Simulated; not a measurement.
# ZrRh3: response to strain

Aim: deform ZrRh3 (equal xx and yy strain of -2 %) and compute stress, forces and field gradients with LAPW, PAW and all-electron datasets made for the crystal.

Program: an electronic-structure code. Level of theory: DFT PBEsol, scalar-relativistic. These are calculated values, not measurements.

## (1) The starting structure

The structure is cubic, space group Pm-3m (No. 221). The conventional cell has a = 3.920 Å, b = 3.920 Å, c = 3.920 Å, α = 90.00°, β = 90.00°, γ = 90.00°. Around Zr (site symmetry m-3m) lie 12 Rh at 2.77 Å. Around Rh (site symmetry 4/mmm) lie 4 Zr at 2.77 Å and 8 Rh at 2.77 Å.

As a file:

```
Zr Rh
1.0
     3.92000    0.00000    0.00000
     0.00000    3.92000    0.00000
     0.00000    0.00000    3.92000
Zr Rh
1 3
Direct
  0.00000 0.00000 0.00000
  0.00000 0.50000 0.50000
  0.50000 0.00000 0.50000
  0.50000 0.50000 0.00000
```

Atoms are numbered in the order of the input: Zr1, Rh2, Rh3, Rh4.

## (2) After the deformation

Space group Pm-3m before, P4/mmm after.

## (3) Full-potential LAPW

The input, input.yaml:

```yaml
crystal:
  lattice:
    - [3.8416, 0.0, 0.0]
    - [0.0, 3.8416, 0.0]
    - [0.0, 0.0, 3.92]
  atoms:
    - { symbol: Zr, position: [0.0, 0.0, 0.0] }
    - { symbol: Rh, position: [0.0, 0.5, 0.5] }
    - { symbol: Rh, position: [0.5, 0.0, 0.5] }
    - { symbol: Rh, position: [0.5, 0.5, 0.0] }
kpoints:
  mp_grid: { grid: [9, 9, 9] }
  band_path:
    path:
      - [0.0, 0.0, 0.0]
      - [0.0, 0.5, 0.0]
      - [0.5, 0.5, 0.0]
      - [0.0, 0.0, 0.0]
      - [0.0, 0.0, 0.5]
      - [0.0, 0.5, 0.5]
      - [0.5, 0.5, 0.5]
      - [0.0, 0.0, 0.5]
      - [0.0, 0.5, 0.0]
    npoints: 5
scf:
  occupations: { method: fermi_dirac, width: 0.08 }
hamiltonian:
  xc: pbesol
  pseudopotentials: { kind: all_electron, lapw: { basis_error: 0.0005 } }
output:
  forces: true
  stress: true
  eigenvalues: true
```

Command:

```bash
> dft run input.yaml --threads 1 --pin off --max-ram 4096MiB --backend cpu --events-out ev --progress --plain --runs-dir out
```

What it wrote:

```text
LAPW: plane waves up to 8.731 Å⁻¹, error target 5.0e-4 eV per atom; small_component_spin mean_spin; Zr in spheres of 1.358 Å, 30 of its electrons in bands, Dirac shells []; Rh in spheres of 1.358 Å, 27 of its electrons in bands, Dirac shells []
Engine: dft
Pseudopotentials: kind: all_electron
Pseudopotential: Zr, LAPW, valence charge 30, Koelling and Harmon's equation, gaussian nucleus
Pseudopotential: Rh, LAPW, valence charge 27, Koelling and Harmon's equation, gaussian nucleus
Functional definition: PBEsol
  exchange = pbesol_x
  correlation = pbesol_c
Crystal: 4 atoms, lattice volume = 57.851 Å³
Basis set: ecut = 290.4143447279548 eV, 643 PW (Γ), exchange–correlation at level 2
Bands: 67, of which v1, the nominal top of the filled ones, is band 56 counted from 1 (55 counted from 0)
Symmetry: 16 space group operations
Space group: P4/mmm (ITA 123), of the structure as read, at distance tolerance 3.9e-5 Å
k-points: 75 of 729
Non-local potential: Zr, projectors of the file, none
Non-local potential: Rh, projectors of the file, none
Initial density: superposition of atomic densities (chi_scale 0.1, normalization cell, long waves kept (reshape's long-wave potential 0.00 eV rms))
Initial wavefunctions: plane waves of lowest kinetic energy (no species holds an atomic orbital)
Functional: x = pbesol(κ = 0.804, μ = 0.12345679012345678), c = pbesol(β = 0.046)
iter 1 solved again at ethr=2.63e-3 eV; its pass at ethr=1.00e-1 eV (dr2=2.92e0 eV) is discarded
SCF iter   1: F=—  HF=-488246.727325 eV  |F-HF|=—  |Δ(HF+E_count)|=         —  Δρ=5.57e-2  dr2=2.93e0  ethr=2.63e-3  ⟨swp⟩=2.0  Hψ=31524  notcnv=0
preconditioner: auto → Kerker (q_TF=auto, 3.041 Å⁻¹)  [metal: Δε(μ)=0.006 eV  Ē_g=12.337 eV  σ=0.080 eV  W_gap=0.02  n_scr=26 (ndim 8)  ℏωp=29.7 eV  f_vac=0.000  D(μ)=2.81/eV (n_scr^D=26)]
SCF iter   2: F=—  HF=-488246.455290 eV  |F-HF|=—  |Δ(HF+E_count)|=   2.72e-1  Δρ=5.16e-2  dr2=3.23e0  ethr=2.63e-3  ⟨swp⟩=3.0  Hψ=14529  notcnv=0
iter 3 solved again at ethr=7.24e-5 eV; its pass at ethr=2.63e-3 eV (dr2=8.04e-2 eV) is discarded
SCF iter   3: F=—  HF=-488244.283637 eV  |F-HF|=—  |Δ(HF+E_count)|=    2.17e0  Δρ=1.26e-2  dr2=8.03e-2  ethr=7.24e-5  ⟨swp⟩=2.0  Hψ=24133  notcnv=0
SCF iter   4: F=—  HF=-488244.249000 eV  |F-HF|=—  |Δ(HF+E_count)|=         —  Δρ=7.83e-3  dr2=7.25e-2  ethr=7.24e-5  ⟨swp⟩=2.0  Hψ=15017  notcnv=0
the basis was enlarged: its passes take 1.5 MiB over the memory plan, 1 of 1 planned eigensolver slots
SCF iter   5: F=—  HF=-488244.234291 eV  |F-HF|=—  |Δ(HF+E_count)|=   1.47e-2  Δρ=5.98e-3  dr2=4.23e-2  ethr=6.53e-5  ⟨swp⟩=2.0  Hψ=13192  notcnv=0
SCF iter   6: F=—  HF=-488244.222779 eV  |F-HF|=—  |Δ(HF+E_count)|=   1.15e-2  Δρ=2.86e-3  dr2=6.85e-3  ethr=3.81e-5  ⟨swp⟩=2.0  Hψ=14259  notcnv=0
SCF iter   7: F=—  HF=-488244.222028 eV  |F-HF|=—  |Δ(HF+E_count)|=   7.51e-4  Δρ=1.19e-3  dr2=1.14e-3  ethr=6.17e-6  ⟨swp⟩=2.0  Hψ=14807  notcnv=0
SCF iter   8: F=—  HF=-488244.221922 eV  |F-HF|=—  |Δ(HF+E_count)|=   1.05e-4  Δρ=3.79e-4  dr2=1.56e-4  ethr=1.02e-6  ⟨swp⟩=2.0  Hψ=14808  notcnv=0
SCF iter   9: F=—  HF=-488244.221876 eV  |F-HF|=—  |Δ(HF+E_count)|=   4.61e-5  Δρ=1.10e-4  dr2=9.43e-6  ethr=1.40e-7  ⟨swp⟩=2.0  Hψ=14808  notcnv=0
SCF iter  10: F=—  HF=-488244.221875 eV  |F-HF|=—  |Δ(HF+E_count)|=   1.24e-6  Δρ=4.64e-5  dr2=3.15e-6  ethr=8.49e-9  ⟨swp⟩=2.0  Hψ=14808  notcnv=0
SCF iter  11: F=—  HF=-488244.221875 eV  |F-HF|=—  |Δ(HF+E_count)|=   5.88e-7  Δρ=2.14e-5  dr2=7.52e-7  ethr=2.84e-9  ⟨swp⟩=2.0  Hψ=14808  notcnv=0
SCF iter  12: F=-488244.221874 eV  HF=-488244.221874 eV  |F-HF|=1.55e-8  |Δ(HF+E_count)|=   2.06e-7  Δρ=9.19e-6  dr2=4.44e-8  ethr=6.77e-10  ⟨swp⟩=2.0  Hψ=14808  notcnv=0
SCF 1 converged in 12 iterations: F = -488244.221874 eV  dr2 = 4.44e-8
NSCF: frozen V_eff on 41 k-points
SCF converged after 12 iterations
Free energy (F): -488244.221874 eV
Harris-Foulkes:  -488244.221874 eV  (|F-HF|=1.55e-8)
Internal energy: -488244.155040 eV  (E = F + TS)
E sigma→0 (E₀):  -488244.188457 eV
Entropy (-TS):   -0.066834 eV (-16.709 meV/atom)
Fermi energy:    23.634272 eV
--- Per-component energies (eV) ---
  E_band       = -12249.660244
  E_kinetic    = 507721.215783
  E_xc         = -14206.563657
  E_electrostatic = -981758.807166  (all electrons and nuclei)
  E_smearing   = -0.066834  (= −TS)
  E_closure    = 0.000000  (closes the sum)
  E_atoms      = -488209.168287  (free atoms, spherical and without spin; not in F)
  Σ components = -488244.221874   (vs F -488244.221874, Δ=0.00e0)
  Basis errors (estimates in eV, not in F): energy 9.6e-5 per atom: plane waves 7.7e-5 (4.0e-5 summed), levels above the bands 9.1e-66, relativity 2.0e-8, radial functions 1.8e-5, core shells 2.3e-7; eigenvalues (radial functions only) 4.3e-7; not estimated: angular momenta, meshes, grids; target (lapw.basis_error) 5.0e-4; muffin-tin radii Zr 1.358 Å, Rh 1.358 Å
--- Forces (eV/Å), atoms counted from 1 ---
  atom   1  Zr    -0.00000000     0.00000000     0.00000000
  atom   2  Rh     0.00000000     0.00000000     0.00000000
  atom   3  Rh    -0.00000000    -0.00000000     0.00000000
  atom   4  Rh     0.00000000    -0.00000000     0.00000000
  max |Σ_I F_I| component: 3.65e-30 eV/Å
--- Stress (GPa, compression-positive) ---
        8.617053       0.000000       0.000000
        0.000000       8.617053       0.000000
        0.000000       0.000000       4.957780
  P = ⅓ Tr σ = 7.3973 GPa (73.973 kbar)
--- Band table (eV; the first three rows and the last of 75) ---
  k-point 0: bands = ["-373.9176", "-287.0470", "-287.0470", "-287.0456", "-272.7988", "-272.7835", "-272.7835", "-272.7833", "-272.7833", "-272.7730", "-272.7703", "-272.7703", "-272.7701", "-272.7701", "-272.7559", "-272.7559", "-272.7220", "-272.7095", "-272.7095", "-144.4792", "-144.4773", "-144.4736", "-144.4731", "-144.4731", "-54.6235", "-54.5382", "-54.5209", "-24.5039", "-22.7228", "-22.7228", "-22.7218", "-22.4826", "-22.4826", "-22.4671", "-22.2925", "-22.2818", "-22.2818", "-2.6259", "-2.6219", "-2.6219", "16.4249", "17.8218", "17.8384", "18.1373", "18.3831", "18.3831", "18.4040", "21.2643", "21.4718", "21.4718", "23.2368", "23.4628", "24.3058", "24.7559", "24.7559", "24.9167", "27.3080", "27.6033", "27.6919", "27.7136", "27.7136", "29.2118", "29.2118", "29.3867", "35.2972", "35.6353", "35.6353"]
  k-point 1: bands = ["-373.9176", "-287.0470", "-287.0470", "-287.0456", "-272.7988", "-272.7835", "-272.7835", "-272.7833", "-272.7833", "-272.7730", "-272.7703", "-272.7703", "-272.7701", "-272.7701", "-272.7559", "-272.7559", "-272.7220", "-272.7095", "-272.7095", "-144.4792", "-144.4773", "-144.4736", "-144.4731", "-144.4731", "-54.6210", "-54.5407", "-54.5209", "-24.5082", "-22.7156", "-22.7156", "-22.7062", "-22.4858", "-22.4858", "-22.4678", "-22.3035", "-22.2859", "-22.2859", "-2.6423", "-2.6250", "-2.6250", "16.5950", "17.9450", "17.9512", "18.2363", "18.4691", "18.5012", "18.5012", "21.1612", "21.5459", "21.5459", "23.1132", "23.4753", "24.1720", "24.3059", "24.3059", "24.9170", "26.3740", "27.4430", "27.4430", "27.5488", "27.8860", "29.3594", "29.7207", "29.7207", "34.9832", "35.8860", "35.8860"]
  k-point 2: bands = ["-373.9176", "-287.0470", "-287.0470", "-287.0456", "-272.7988", "-272.7835", "-272.7835", "-272.7833", "-272.7833", "-272.7730", "-272.7703", "-272.7703", "-272.7701", "-272.7701", "-272.7559", "-272.7559", "-272.7220", "-272.7095", "-272.7095", "-144.4792", "-144.4773", "-144.4736", "-144.4731", "-144.4731", "-54.6138", "-54.5478", "-54.5208", "-24.5190", "-22.6956", "-22.6956", "-22.6628", "-22.4957", "-22.4957", "-22.4695", "-22.3357", "-22.2962", "-22.2962", "-2.6834", "-2.6328", "-2.6328", "17.0791", "18.2510", "18.2928", "18.5155", "18.6585", "18.8498", "18.8498", "20.8769", "21.7429", "21.7429", "22.7773", "23.3540", "23.3540", "23.4643", "23.8216", "24.9178", "24.9475", "26.7661", "26.7661", "27.2114", "27.6688", "29.2957", "30.8966", "30.8966", "34.4834", "36.1973", "36.1973"]
  k-point 74: bands = ["-373.9176", "-287.0470", "-287.0470", "-287.0456", "-272.7988", "-272.7835", "-272.7835", "-272.7833", "-272.7833", "-272.7730", "-272.7703", "-272.7703", "-272.7701", "-272.7701", "-272.7559", "-272.7559", "-272.7220", "-272.7095", "-272.7095", "-144.4792", "-144.4773", "-144.4736", "-144.4731", "-144.4731", "-54.5728", "-54.5551", "-54.5532", "-24.4973", "-22.8149", "-22.7043", "-22.7017", "-22.6983", "-22.3465", "-22.3446", "-22.3138", "-22.3035", "-22.2707", "-2.6956", "-2.6908", "-2.6790", "18.1547", "18.2078", "18.2091", "18.6409", "20.6733", "20.7268", "20.8799", "21.3205", "21.4673", "21.5493", "21.7282", "21.9758", "23.8574", "23.8908", "23.9326", "24.3903", "25.1557", "25.7039", "25.7095", "27.0233", "27.0960", "27.5632", "28.5782", "28.6651", "34.4933", "34.5756", "34.7944"]
```

Wall time 3.3 min (1 thread of Arm Neoverse V1, shared host); peak memory 0.94 GiB.

Read from it: pressure 7.40 GPa; no gap.

## (4) PAW on the default files

The input, input.yaml:

```yaml
crystal:
  lattice:
    - [3.8416, 0.0, 0.0]
    - [0.0, 3.8416, 0.0]
    - [0.0, 0.0, 3.92]
  atoms:
    - { symbol: Zr, position: [0.0, 0.0, 0.0] }
    - { symbol: Rh, position: [0.0, 0.5, 0.5] }
    - { symbol: Rh, position: [0.5, 0.0, 0.5] }
    - { symbol: Rh, position: [0.5, 0.5, 0.0] }
kpoints:
  mp_grid: { grid: [9, 9, 9] }
scf:
  occupations: { method: fermi_dirac, width: 0.08 }
hamiltonian:
  xc: pbesol
  pseudopotentials: { kind: paw }
output:
  forces: true
  stress: true
  eigenvalues: true
  efg: { contact_densities: true }
```

Command:

```bash
> dft run input.yaml --threads 1 --pin off --max-ram 4096MiB --backend cpu --events-out ev --progress --plain --runs-dir out
```

What it wrote:

```text
Zr, Rh: output.efg is read without spin–orbit coupling, which moves field gradients at and beside such atoms by some per cent and up to a factor of two; PAW files take it under magnetization.noncollinear and magnetization.spin_orbit
Engine: dft
Pseudopotentials: kind: paw
Pseudopotential: Zr, paw, valence charge 12, recommended cutoff 420 eV (normal)
Pseudopotential: Rh, paw, valence charge 17, recommended cutoff 420 eV (normal)
Functional definition: PBEsol
  exchange = pbesol_x
  correlation = pbesol_c
Crystal: 4 atoms, lattice volume = 57.851 Å³
Basis set: ecut = 420 eV, 1157 PW (Γ), exchange–correlation on 54×54×54 points (8 copies of the dense FFT grid, shifted against one another)
Bands: 38, of which v1, the nominal top of the filled ones, is band 32 counted from 1 (31 counted from 0)
Symmetry: 16 space group operations
Space group: P4/mmm (ITA 123), of the structure as read, at distance tolerance 3.9e-5 Å
k-points: 75 of 729
Non-local potential: Zr, projectors of the file, l = 0: 3, l = 1: 2, l = 2: 2, l = 3: 2
Non-local potential: Rh, projectors of the file, l = 0: 3, l = 1: 2, l = 2: 2, l = 3: 1
PAW form: soft (Blöchl's): semilocal exchange-correlation on the pseudo side does not see the compensation charge
PAW frozen core: Zr, regenerated for the run's functional, and the local potential with it (the file was generated under x = pbe(κ = 0.804, μ = 0.2195149727645171), c = pbe(β = 0.06672455060314922))
PAW frozen core: Rh, regenerated for the run's functional, and the local potential with it (the file was generated under x = pbe(κ = 0.804, μ = 0.2195149727645171), c = pbe(β = 0.06672455060314922))
PAW one-centre angular grid: Zr, 590 points (default); XC on 64 Gauss nodes
PAW one-centre angular grid: Rh, 590 points (default); XC on 64 Gauss nodes
Initial density: superposition of atomic densities (neutral atoms: chi_scale 0, normalization atom), corrected by the library's trained network
Initial wavefunctions: pseudopotential atomic-orbital guess
Functional: x = pbesol(κ = 0.804, μ = 0.12345679012345678), c = pbesol(β = 0.046)
SCF iter   1: F=—  HF=-23147.676332 eV  |F-HF|=—  |Δ(HF+E_count)|=         —  Δρ=1.44e-2  dr2=1.24e-1  ethr=1.77e-3  ⟨swp⟩=5.6  Hψ=9513  notcnv=0
preconditioner: auto → Kerker (q_TF=auto, 2.767 Å⁻¹)  [metal: Δε(μ)=0.019 eV  Ē_g=9.263 eV  σ=0.080 eV  W_gap=0.06  n_scr=18 (ndim 8)  ℏωp=29.7 eV  f_vac=0.000  D(μ)=3.10/eV (n_scr^D=26)]
SCF iter   2: F=—  HF=-23147.659013 eV  |F-HF|=—  |Δ(HF+E_count)|=   1.73e-2  Δρ=6.02e-3  dr2=2.22e-2  ethr=1.97e-4  ⟨swp⟩=1.4  Hψ=3483  notcnv=0  defer=7
SCF iter   3: F=—  HF=-23147.655011 eV  |F-HF|=—  |Δ(HF+E_count)|=   4.00e-3  Δρ=1.01e-3  dr2=4.19e-4  ethr=3.53e-5  ⟨swp⟩=2.0  Hψ=3514  notcnv=0  defer=7
SCF iter   4: F=—  HF=-23147.654969 eV  |F-HF|=—  |Δ(HF+E_count)|=   4.25e-5  Δρ=1.70e-4  dr2=2.36e-5  ethr=6.65e-7  ⟨swp⟩=2.4  Hψ=4812  notcnv=0  defer=7
SCF iter   5: F=—  HF=-23147.654954 eV  |F-HF|=—  |Δ(HF+E_count)|=   1.52e-5  Δρ=4.89e-5  dr2=9.86e-7  ethr=3.75e-8  ⟨swp⟩=1.9  Hψ=3667  notcnv=0  defer=7
SCF iter   6: F=-23147.654953 eV  HF=-23147.654953 eV  |F-HF|=2.58e-8  |Δ(HF+E_count)|=   1.61e-7  Δρ=9.78e-6  dr2=4.90e-8  ethr=1.59e-10  ⟨swp⟩=6.9  Hψ=11517  notcnv=0
SCF 1 converged in 6 iterations: F = -23147.654953 eV  dr2 = 4.90e-8
SCF converged after 6 iterations
Free energy (F): -23147.654953 eV
Harris-Foulkes:  -23147.654953 eV  (|F-HF|=2.58e-8)
Internal energy: -23147.588143 eV  (E = F + TS)
E sigma→0 (E₀):  -23147.621548 eV
Entropy (-TS):   -0.066811 eV (-16.703 meV/atom)
Fermi energy:    21.362005 eV
--- Per-component energies (eV) ---
  E_band       = -295.164443
  E_kinetic    = 2064.960556
  E_local      = -5452.501916  (includes V_loc(G=0)·N_el)
  E_nonlocal   = 1151.419704
  E_hartree    = 1935.267246
  E_xc         = -827.252480
  E_vxc        = -1030.813014  (∫ρ·V_xc dr)
  E_paw        = -13472.847879  (= ΣΔE_a)
  E_vpaw       = -898.751812  (= ΣTr[D̂ρ^β])
  E_aug_tail   = 0.002522  (compensation charges beyond the density's cutoff)
  E_ewald      = -8547.630215
  E_core_change = 0.994320  (= ΣΔE_core)
  E_smearing   = -0.066811  (= −TS)
  E_closure    = -0.000000  (closes the sum)
  Σ components = -23147.654953   (vs F -23147.654953, Δ=0.00e0)
--- Forces (eV/Å), atoms counted from 1 ---
  atom   1  Zr     0.00000000    -0.00000000     0.00000000
  atom   2  Rh     0.00000000     0.00000000     0.00000000
  atom   3  Rh     0.00000000     0.00000000     0.00000000
  atom   4  Rh     0.00000000     0.00000000     0.00000000
  max |Σ_I F_I| component: 9.31e-29 eV/Å
--- Stress (GPa, compression-positive) ---
        8.616306       0.000000       0.000000
        0.000000       8.616306       0.000000
        0.000000       0.000000       4.952854
  P = ⅓ Tr σ = 7.3952 GPa (73.952 kbar)
--- PAW observables at the nuclei: V_zz in 10²¹ V/m², potentials from the cell's mean, atoms counted from 1 ---
  atom   1  Zr V_zz =    -0.178522   η = 0.0000   by run symmetry: allowed
            electrostatic potential = -5936.927349 V   contact ρ = 489732.833558 e/Å³
  atom   2  Rh V_zz =    -4.219679   η = 0.0766   by run symmetry: allowed
            electrostatic potential = -7029.255796 V   contact ρ = 788690.077731 e/Å³
  atom   3  Rh V_zz =    -4.219679   η = 0.0766   by run symmetry: allowed
            electrostatic potential = -7029.255796 V   contact ρ = 788690.077731 e/Å³
  atom   4  Rh V_zz =    -5.126259   η = 0.0000   by run symmetry: allowed
            electrostatic potential = -7029.240939 V   contact ρ = 788690.491627 e/Å³
--- Band table (eV; the first three rows and the last of 75) ---
  k-point 0: bands = ["-56.8958", "-56.8107", "-56.7933", "-26.7786", "-25.0001", "-25.0001", "-24.9989", "-24.7616", "-24.7616", "-24.7461", "-24.5696", "-24.5590", "-24.5590", "-4.8988", "-4.8948", "-4.8948", "14.1503", "15.5489", "15.5657", "15.8665", "16.1114", "16.1114", "16.1324", "18.9909", "19.1983", "19.1983", "20.9636", "21.1896", "22.0310", "22.4825", "22.4825", "22.6433", "25.0384", "25.3276", "25.4162", "25.4438", "25.4438", "26.9352"]
  k-point 1: bands = ["-56.8933", "-56.8131", "-56.7933", "-26.7829", "-24.9929", "-24.9929", "-24.9834", "-24.7647", "-24.7647", "-24.7467", "-24.5806", "-24.5631", "-24.5631", "-4.9153", "-4.8979", "-4.8979", "14.3206", "15.6722", "15.6785", "15.9656", "16.1976", "16.2296", "16.2296", "18.8881", "19.2725", "19.2725", "20.8402", "21.2021", "21.8975", "22.0333", "22.0333", "22.6436", "24.1028", "25.1711", "25.1711", "25.2732", "25.6121", "27.0831"]
  k-point 2: bands = ["-56.8862", "-56.8203", "-56.7933", "-26.7936", "-24.9730", "-24.9730", "-24.9400", "-24.7746", "-24.7746", "-24.7484", "-24.6128", "-24.5734", "-24.5734", "-4.9569", "-4.9058", "-4.9058", "14.8054", "15.9787", "16.0202", "16.2449", "16.3874", "16.5784", "16.5784", "18.6044", "19.4699", "19.4699", "20.5049", "21.0824", "21.0824", "21.1913", "21.5477", "22.6445", "22.6769", "24.4932", "24.4932", "24.9363", "25.3959", "27.0201"]
  k-point 74: bands = ["-56.8453", "-56.8275", "-56.8255", "-26.7717", "-25.0901", "-24.9828", "-24.9804", "-24.9770", "-24.6257", "-24.6239", "-24.5928", "-24.5792", "-24.5466", "-4.9688", "-4.9639", "-4.9521", "15.8828", "15.9359", "15.9372", "16.3688", "18.4003", "18.4538", "18.6068", "19.0478", "19.1943", "19.2763", "19.4545", "19.7021", "21.5844", "21.6183", "21.6617", "22.1163", "22.8844", "23.4317", "23.4373", "24.7485", "24.8212", "25.2892"]
```

It took 11 s on 1 thread of Arm Neoverse V1, shared host; peak memory 0.46 GiB.

Read from it: pressure 7.40 GPa; no gap; Vzz Zr1 -0.18 (η = 0.00), Rh2 -4.22 (η = 0.08), Rh4 -5.13 (η = 0.00) (10²¹ V/m²).

(Continued in part 2 of 2.)
